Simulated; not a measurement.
# CdTe: response to strain

Aim: deform CdTe (equal xx and yy strain of +3 %) and compute stress, forces and field gradients with LAPW, PAW and all-electron datasets made for the crystal.

Computed with an electronic-structure code (DFT PBEsol, scalar-relativistic, unless a step's input says otherwise).

### Step 1. Starting point

The structure is hexagonal, space group P6_3mc (No. 186). Conventional cell: a = 4.633 Å, b = 4.633 Å, c = 7.602 Å, α = 90.00°, β = 90.00°, γ = 120.00°. Cd (site symmetry 3m) has 4 Te at 2.84 to 2.85 Å as nearest neighbours. Te (site symmetry 3m) has 4 Cd at 2.84 to 2.85 Å as nearest neighbours.

Structure file:

```xyz
4
Lattice="4.6333 0.0000 0.0000 -2.3166 4.0125 0.0000 0.0000 0.0000 7.6024" Properties=species:S:1:pos:R:3 pbc="T T T"
Cd    0.0000    2.6750    0.0028
Cd    2.3166    1.3375    3.8040
Te    0.0000    2.6750    2.8481
Te    2.3166    1.3375    6.6494
```

Atoms are numbered in the order of the input: Cd1, Cd2, Te3, Te4.

### Step 2. The deformed structure

Space group P6_3mc before, P6_3mc after.

### Step 3. Full-potential LAPW

Input file input.yaml:

```yaml
crystal:
  lattice:
    - [4.7722651688, 0.0, 0.0]
    - [-2.3861325844, 4.1329028698, 0.0]
    - [0.0, 0.0, 7.60243218]
  atoms:
    - { symbol: Cd, position: [0.3333333333, 0.6666666667, 0.00036456] }
    - { symbol: Cd, position: [0.6666666667, 0.3333333333, 0.50036456] }
    - { symbol: Te, position: [0.3333333333, 0.6666666667, 0.37463544] }
    - { symbol: Te, position: [0.6666666667, 0.3333333333, 0.87463544] }
kpoints:
  mp_grid: { grid: [8, 8, 4] }
  band_path:
    path:
      - [0.0, 0.0, 0.0]
      - [0.5, 0.0, 0.0]
      - [0.3333333333, 0.3333333333, 0.0]
      - [0.0, 0.0, 0.0]
      - [0.0, 0.0, 0.5]
      - [0.5, 0.0, 0.5]
      - [0.3333333333, 0.3333333333, 0.5]
      - [0.0, 0.0, 0.5]
      - [0.5, 0.0, 0.5]
    npoints: 5
scf:
  occupations: { method: fermi_dirac, width: 0.01 }
hamiltonian:
  xc: pbesol
  pseudopotentials: { kind: all_electron, lapw: { basis_error: 0.0005 } }
output:
  forces: true
  stress: true
  eigenvalues: true
```

Run with:

```console
dft run input.yaml --threads 1 --pin off --max-ram 6144MiB --backend cpu --events-out ev --progress --plain --runs-dir out
```

Standard output, shortened:

```text
LAPW: plane waves up to 8.315 Å⁻¹, error target 5.0e-4 eV per atom; small_component_spin mean_spin; Cd in spheres of 1.433 Å, 20 of its electrons in bands, Dirac shells []; Te in spheres of 1.412 Å, 24 of its electrons in bands, Dirac shells []
[...]
Pseudopotentials: kind: all_electron
Pseudopotential: Cd, LAPW, valence charge 20, Koelling and Harmon's equation, gaussian nucleus
Pseudopotential: Te, LAPW, valence charge 24, Koelling and Harmon's equation, gaussian nucleus
Functional definition: PBEsol
[...]
Crystal: 4 atoms, lattice volume = 149.945 Å³
Basis set: ecut = 263.4249386778094 eV, 1461 PW (Γ), exchange–correlation at level 2
Bands: 53, of which v1, the nominal top of the filled ones, is band 44 counted from 1 (43 counted from 0)
Symmetry: 12 space group operations
Space group: P63mc (ITA 186), of the structure as read, at distance tolerance 5.3e-5 Å
k-points: 30 of 256 (time reversal used)
[...]
SCF iter   1: F=—  HF=-673943.890055 eV  |F-HF|=—  |Δ(HF+E_count)|=         —  Δρ=1.89e-2  dr2=1.18e0  ethr=1.34e-3  ⟨swp⟩=2.0  Hψ=10210  notcnv=0
[...]
the basis was enlarged: its passes take 170.3 KiB over the memory plan, 1 of 1 planned eigensolver slots
[...]
SCF iter   9: F=-673943.398865 eV  HF=-673943.398865 eV  |F-HF|=1.64e-8  |Δ(HF+E_count)|=   1.84e-6  Δρ=4.62e-6  dr2=7.05e-8  ethr=9.02e-10  ⟨swp⟩=3.0  Hψ=4904  notcnv=0
[...]
NSCF: frozen V_eff on 41 k-points
SCF converged after 9 iterations
Free energy (F): -673943.398865 eV
[...]
E sigma→0 (E₀):  -673943.398865 eV
Fermi energy:    7.490750 eV
[...]
--- Forces (eV/Å), atoms counted from 1 ---
  atom   1  Cd    -0.00000000     0.00000000    -0.13221493
  atom   2  Cd     0.00000000    -0.00000000    -0.13221493
  atom   3  Te    -0.00000000     0.00000000     0.13218585
  atom   4  Te     0.00000000    -0.00000000     0.13218585
[...]
--- Stress (GPa, compression-positive) ---
       -3.501663       0.000000       0.000000
       -0.000000      -3.501663       0.000000
        0.000000       0.000000      -1.939381
  P = ⅓ Tr σ = -2.9809 GPa (-29.809 kbar)
--- Band table (eV; the first three rows and the last of 30) ---
[...]
```

Wall time 60 s (1 thread of Intel Xeon 6975P-C (Granite Rapids), shared host); peak memory 0.61 GiB.

Result: pressure -2.98 GPa; gap 0.44 eV, direct at Γ; largest force 0.132 eV/Å.

### Step 4. PAW on the default files

Input file input.yaml:

```yaml
crystal:
  lattice:
    - [4.7722651688, 0.0, 0.0]
    - [-2.3861325844, 4.1329028698, 0.0]
    - [0.0, 0.0, 7.60243218]
  atoms:
    - { symbol: Cd, position: [0.3333333333, 0.6666666667, 0.00036456] }
    - { symbol: Cd, position: [0.6666666667, 0.3333333333, 0.50036456] }
    - { symbol: Te, position: [0.3333333333, 0.6666666667, 0.37463544] }
    - { symbol: Te, position: [0.6666666667, 0.3333333333, 0.87463544] }
kpoints:
  mp_grid: { grid: [8, 8, 4] }
scf:
  occupations: { method: fermi_dirac, width: 0.01 }
hamiltonian:
  xc: pbesol
  pseudopotentials: { kind: paw }
output:
  forces: true
  stress: true
  eigenvalues: true
  efg: { contact_densities: true }
```

Run with:

```console
dft run input.yaml --threads 1 --pin off --max-ram 6144MiB --backend cpu --events-out ev --progress --plain --runs-dir out
```

Standard output:

```text
Cd, Te: output.efg is read without spin–orbit coupling, which moves field gradients at and beside such atoms by some per cent and up to a factor of two; PAW files take it under magnetization.noncollinear and magnetization.spin_orbit
Engine: dft
Pseudopotentials: kind: paw
Pseudopotential: Cd, paw, valence charge 20, recommended cutoff 420 eV (normal)
Pseudopotential: Te, paw, valence charge 16, recommended cutoff 420 eV (normal)
[... 1 set-up line as earlier in the session ...]
  exchange = pbesol_x
  correlation = pbesol_c
Crystal: 4 atoms, lattice volume = 149.945 Å³
Basis set: ecut = 420 eV, 2887 PW (Γ), exchange–correlation on 64×64×108 points (8 copies of the dense FFT grid, shifted against one another)
Bands: 44, of which v1, the nominal top of the filled ones, is band 36 counted from 1 (35 counted from 0)
[... 2 set-up lines as earlier in the session ...]
k-points: 30 of 256 (time reversal used)
Non-local potential: Cd, projectors of the file, l = 0: 3, l = 1: 2, l = 2: 2, l = 3: 1
Non-local potential: Te, projectors of the file, l = 0: 2, l = 1: 2, l = 2: 2, l = 3: 2
PAW form: soft (Blöchl's): semilocal exchange-correlation on the pseudo side does not see the compensation charge
PAW frozen core: Cd, regenerated for the run's functional, and the local potential with it (the file was generated under x = pbe(κ = 0.804, μ = 0.2195149727645171), c = pbe(β = 0.06672455060314922))
PAW frozen core: Te, regenerated for the run's functional, and the local potential with it (the file was generated under x = pbe(κ = 0.804, μ = 0.2195149727645171), c = pbe(β = 0.06672455060314922))
PAW one-centre angular grid: Cd, 590 points (default); XC on 64 Gauss nodes
PAW one-centre angular grid: Te, 590 points (default); XC on 64 Gauss nodes
Initial density: superposition of atomic densities (neutral atoms: chi_scale 0, normalization atom), corrected by the library's trained network
Initial wavefunctions: pseudopotential atomic-orbital guess
Functional: x = pbesol(κ = 0.804, μ = 0.12345679012345678), c = pbesol(β = 0.046)
SCF iter   1: F=—  HF=-30172.529602 eV  |F-HF|=—  |Δ(HF+E_count)|=         —  Δρ=3.59e-3  dr2=2.52e-2  ethr=1.77e-3  ⟨swp⟩=7.7  Hψ=5420  notcnv=0
preconditioner: auto → Resta (q_TF=auto, 2.414 Å⁻¹)  ε∞=3.8  [insulator: Δε(μ)=0.404 eV  Ē_g=10.914 eV  σ=0.010 eV  W_gap=1.00  n_scr=34 (ndim 8)  ℏωp=18.2 eV  f_vac=0.214  D(μ)=0.00/eV (n_scr^D=0)  ε∞_Penn≈3.8]
SCF iter   2: F=—  HF=-30172.522647 eV  |F-HF|=—  |Δ(HF+E_count)|=   6.96e-3  Δρ=1.46e-3  dr2=5.74e-3  ethr=3.50e-5  ⟨swp⟩=2.7  Hψ=2302  notcnv=0  defer=82
SCF iter   3: F=—  HF=-30172.521797 eV  |F-HF|=—  |Δ(HF+E_count)|=   8.50e-4  Δρ=3.44e-4  dr2=2.94e-4  ethr=7.97e-6  ⟨swp⟩=3.0  Hψ=2078  notcnv=0  defer=52
automatic band count: iteration 3 solves 43 bands in place of 44: the levels show a gap, and the empty bands left out lie too high to hold charge; the band table lists the bands solved (type scf.n_extra_bands for more)
SCF iter   4: F=—  HF=-30172.521946 eV  |F-HF|=—  |Δ(HF+E_count)|=   1.49e-4  Δρ=1.66e-4  dr2=7.00e-5  ethr=4.08e-7  ⟨swp⟩=2.3  Hψ=2218  notcnv=0  defer=52
SCF iter   5: F=—  HF=-30172.522014 eV  |F-HF|=—  |Δ(HF+E_count)|=   6.79e-5  Δρ=5.78e-5  dr2=1.06e-5  ethr=9.72e-8  ⟨swp⟩=2.0  Hψ=1816  notcnv=0  defer=52
SCF iter   6: F=—  HF=-30172.522034 eV  |F-HF|=—  |Δ(HF+E_count)|=   2.01e-5  Δρ=1.82e-5  dr2=6.84e-7  ethr=1.47e-8  ⟨swp⟩=2.0  Hψ=1778  notcnv=0  defer=52
SCF iter   7: F=-30172.522036 eV  HF=-30172.522036 eV  |F-HF|=7.04e-8  |Δ(HF+E_count)|=   1.67e-6  Δρ=5.29e-6  dr2=5.27e-8  ethr=1.39e-10  ⟨swp⟩=10.0  Hψ=5889  notcnv=0
SCF 1 converged in 7 iterations: F = -30172.522036 eV  dr2 = 5.27e-8
SCF converged after 7 iterations
Free energy (F): -30172.522036 eV
Harris-Foulkes:  -30172.522036 eV  (|F-HF|=7.04e-8)
Internal energy: -30172.522036 eV  (E = F + TS)
E sigma→0 (E₀):  -30172.522036 eV
Fermi energy:    6.251961 eV
--- Per-component energies (eV) ---
  E_band       = -1663.501143
  E_kinetic    = 1368.112401
  E_local      = -11292.347924  (includes V_loc(G=0)·N_el)
  E_nonlocal   = -542.214191
  E_hartree    = 5645.979054
  E_xc         = -594.949727
  E_vxc        = -646.840678  (∫ρ·V_xc dr)
  E_paw        = -17198.418886  (= ΣΔE_a)
  E_vpaw       = -1842.185151  (= ΣTr[D̂ρ^β])
  E_aug_tail   = -0.000343  (compensation charges beyond the density's cutoff)
  E_ewald      = -7560.115969
  E_core_change = 1.433550  (= ΣΔE_core)
  E_smearing   = -0.000000  (= −TS)
  E_closure    = 0.000000  (closes the sum)
  Σ components = -30172.522036   (vs F -30172.522036, Δ=0.00e0)
--- Forces (eV/Å), atoms counted from 1 ---
  atom   1  Cd    -0.00000000    -0.00000000    -0.13214937
  atom   2  Cd     0.00000000     0.00000000    -0.13214937
  atom   3  Te    -0.00000000    -0.00000000     0.13216539
  atom   4  Te    -0.00000000     0.00000000     0.13216539
  max |Σ_I F_I| component: 3.20e-5 eV/Å
--- Stress (GPa, compression-positive) ---
       -3.509932       0.000000       0.000000
        0.000000      -3.509932      -0.000000
        0.000000      -0.000000      -1.947002
  P = ⅓ Tr σ = -2.9890 GPa (-29.890 kbar)
--- PAW observables at the nuclei: V_zz in 10²¹ V/m², potentials from the cell's mean, atoms counted from 1 ---
  atom   1  Cd V_zz =    -1.620026   η = 0.0000   by run symmetry: allowed
            electrostatic potential = -7702.887442 V   contact ρ = 1034390.804326 e/Å³
  atom   2  Cd V_zz =    -1.620026   η = 0.0000   by run symmetry: allowed
            electrostatic potential = -7702.887442 V   contact ρ = 1034390.804326 e/Å³
  atom   3  Te V_zz =    -0.036023   η = 0.0000   by run symmetry: allowed
            electrostatic potential = -8644.939121 V   contact ρ = 1466642.781733 e/Å³
  atom   4  Te V_zz =    -0.036023   η = 0.0000   by run symmetry: allowed
            electrostatic potential = -8644.939121 V   contact ρ = 1466642.781733 e/Å³
--- Band table (eV; the first three rows and the last of 30) ---
  k-point 0: bands = ["-95.7593", "-95.7593", "-56.8518", "-56.8518", "-56.8518", "-56.8518", "-56.8516", "-56.8516", "-29.7609", "-29.7608", "-29.7569", "-29.7569", "-29.7568", "-29.7568", "-29.7522", "-29.7522", "-29.7520", "-29.7520", "-4.6840", "-4.3407", "-1.9444", "-1.9174", "-1.9174", "-1.8765", "-1.8765", "-1.7478", "-1.7478", "-1.7215", "-1.7215", "-1.4336", "2.0544", "5.2916", "5.2916", "6.0211", "6.0270", "6.0270", "6.4675", "7.4068", "10.5020", "10.5020", "11.0219", "11.6564", "11.6564"]
  k-point 1: bands = ["-95.7593", "-95.7593", "-56.8518", "-56.8518", "-56.8518", "-56.8518", "-56.8516", "-56.8516", "-29.7609", "-29.7609", "-29.7569", "-29.7569", "-29.7568", "-29.7568", "-29.7522", "-29.7522", "-29.7520", "-29.7520", "-4.6316", "-4.3878", "-1.9127", "-1.9127", "-1.9074", "-1.8838", "-1.8838", "-1.7429", "-1.7429", "-1.7243", "-1.7243", "-1.5646", "2.4800", "4.8261", "5.3880", "5.3880", "5.9059", "5.9059", "7.4765", "7.5383", "10.6104", "10.6104", "10.6615", "11.3945", "11.3945"]
  k-point 2: bands = ["-95.7593", "-95.7593", "-56.8518", "-56.8518", "-56.8518", "-56.8518", "-56.8516", "-56.8516", "-29.7609", "-29.7609", "-29.7568", "-29.7568", "-29.7568", "-29.7568", "-29.7521", "-29.7521", "-29.7521", "-29.7521", "-4.5071", "-4.5071", "-1.8995", "-1.8995", "-1.8995", "-1.8995", "-1.7788", "-1.7788", "-1.7325", "-1.7325", "-1.7325", "-1.7325", "3.5162", "3.5162", "5.6348", "5.6348", "5.6348", "5.6348", "7.8002", "7.8002", "10.9363", "10.9363", "10.9363", "10.9363", "11.1258"]
  k-point 29: bands = ["-95.7593", "-95.7593", "-56.8518", "-56.8518", "-56.8518", "-56.8518", "-56.8516", "-56.8516", "-29.7607", "-29.7607", "-29.7569", "-29.7569", "-29.7568", "-29.7568", "-29.7521", "-29.7521", "-29.7520", "-29.7520", "-4.2908", "-4.2908", "-1.8666", "-1.8666", "-1.8425", "-1.8425", "-1.7522", "-1.7522", "-1.7358", "-1.7358", "-1.3660", "-1.3660", "2.1748", "2.1748", "4.0470", "4.0470", "5.0958", "5.0958", "8.8264", "8.8264", "10.8397", "10.8397", "11.4121", "11.4121", "12.8755"]
```

It took 8.9 s on 1 thread of Intel Xeon 6975P-C (Granite Rapids), shared host; peak memory 0.55 GiB.

In short: pressure -2.99 GPa; gap on the k mesh 0.44 eV; largest force 0.132 eV/Å; Vzz Cd1 -1.62 (η = 0.00), Te3 -0.04 (η = 0.00) (10²¹ V/m²).

(Part 1 of 2 ends here.)
